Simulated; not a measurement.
## Ti2Rh: band structure with r2SCAN

Ti2Rh:

```
Rh Ti
1.0
    -1.52600    1.52600    4.90797
     1.52600   -1.52600    4.90797
     1.52600    1.52600   -4.90797
Rh Ti
1 2
Direct
  0.00000 0.00000 0.00000
  0.33842 0.33842 0.00000
  0.66158 0.66158 0.00000
```

The cell comes from a database or a generator and needn't be the stable form of this composition.

- Program: an electronic-structure code
- Task: band structure
- Functional: r2SCAN
- Potentials or basis: all-electron LAPW, scalar-relativistic
- Cutoff: 248 eV (chosen from the basis error)
- Basis error allowed: 0.002 eV/atom
- k mesh: 12 × 12 × 12
- Occupations: fermi-dirac, width 0.05 eV
- Spin: no spin polarisation

| Quantity | Value |
| --- | --- |
| Pressure | -0.4 GPa |
| Largest force | 0.014 eV/Å |
| Band gap along the path | none (metal or under the smearing width) |

Forces in eV/Å, atoms in the order of the input:
```
Rh   0.000  0.000  0.000
Ti   0.000  0.000  0.014
Ti   0.000  0.000 -0.014
```

Levels at the corners of the path, in eV from the Fermi level:
```
point  band 21  band 22  band 23  band 24  band 25  band 26  band 27  band 28  band 29  band 30
    Γ    -2.61    -2.44    -2.44    -1.89    -1.60     1.51     1.51     1.66     1.75     2.21
    X    -3.82    -1.84    -1.47    -0.69    -0.54    -0.45     0.30     1.45     2.70     3.36
    Y    -3.78    -1.81    -1.57    -0.73    -0.70    -0.61     0.34     1.43     2.61     3.33
    S    -3.13    -2.81    -2.49    -0.86    -0.22     0.58     0.60     0.96     1.35     1.67
    Γ    -2.61    -2.44    -2.44    -1.89    -1.60     1.51     1.51     1.66     1.75     2.21
    Z    -4.55    -2.51    -2.51    -1.84    -0.53     0.70     0.80     0.80     1.26     2.07
   S1    -3.13    -2.81    -2.49    -0.86    -0.22     0.58     0.60     0.96     1.35     1.67
    N    -3.13    -2.97    -2.75    -0.47    -0.40     0.62     0.65     0.83     1.33     1.73
```

It took 33 s on 2 threads of Arm Neoverse V2, with other jobs on the host, peak memory 0.8 GiB.
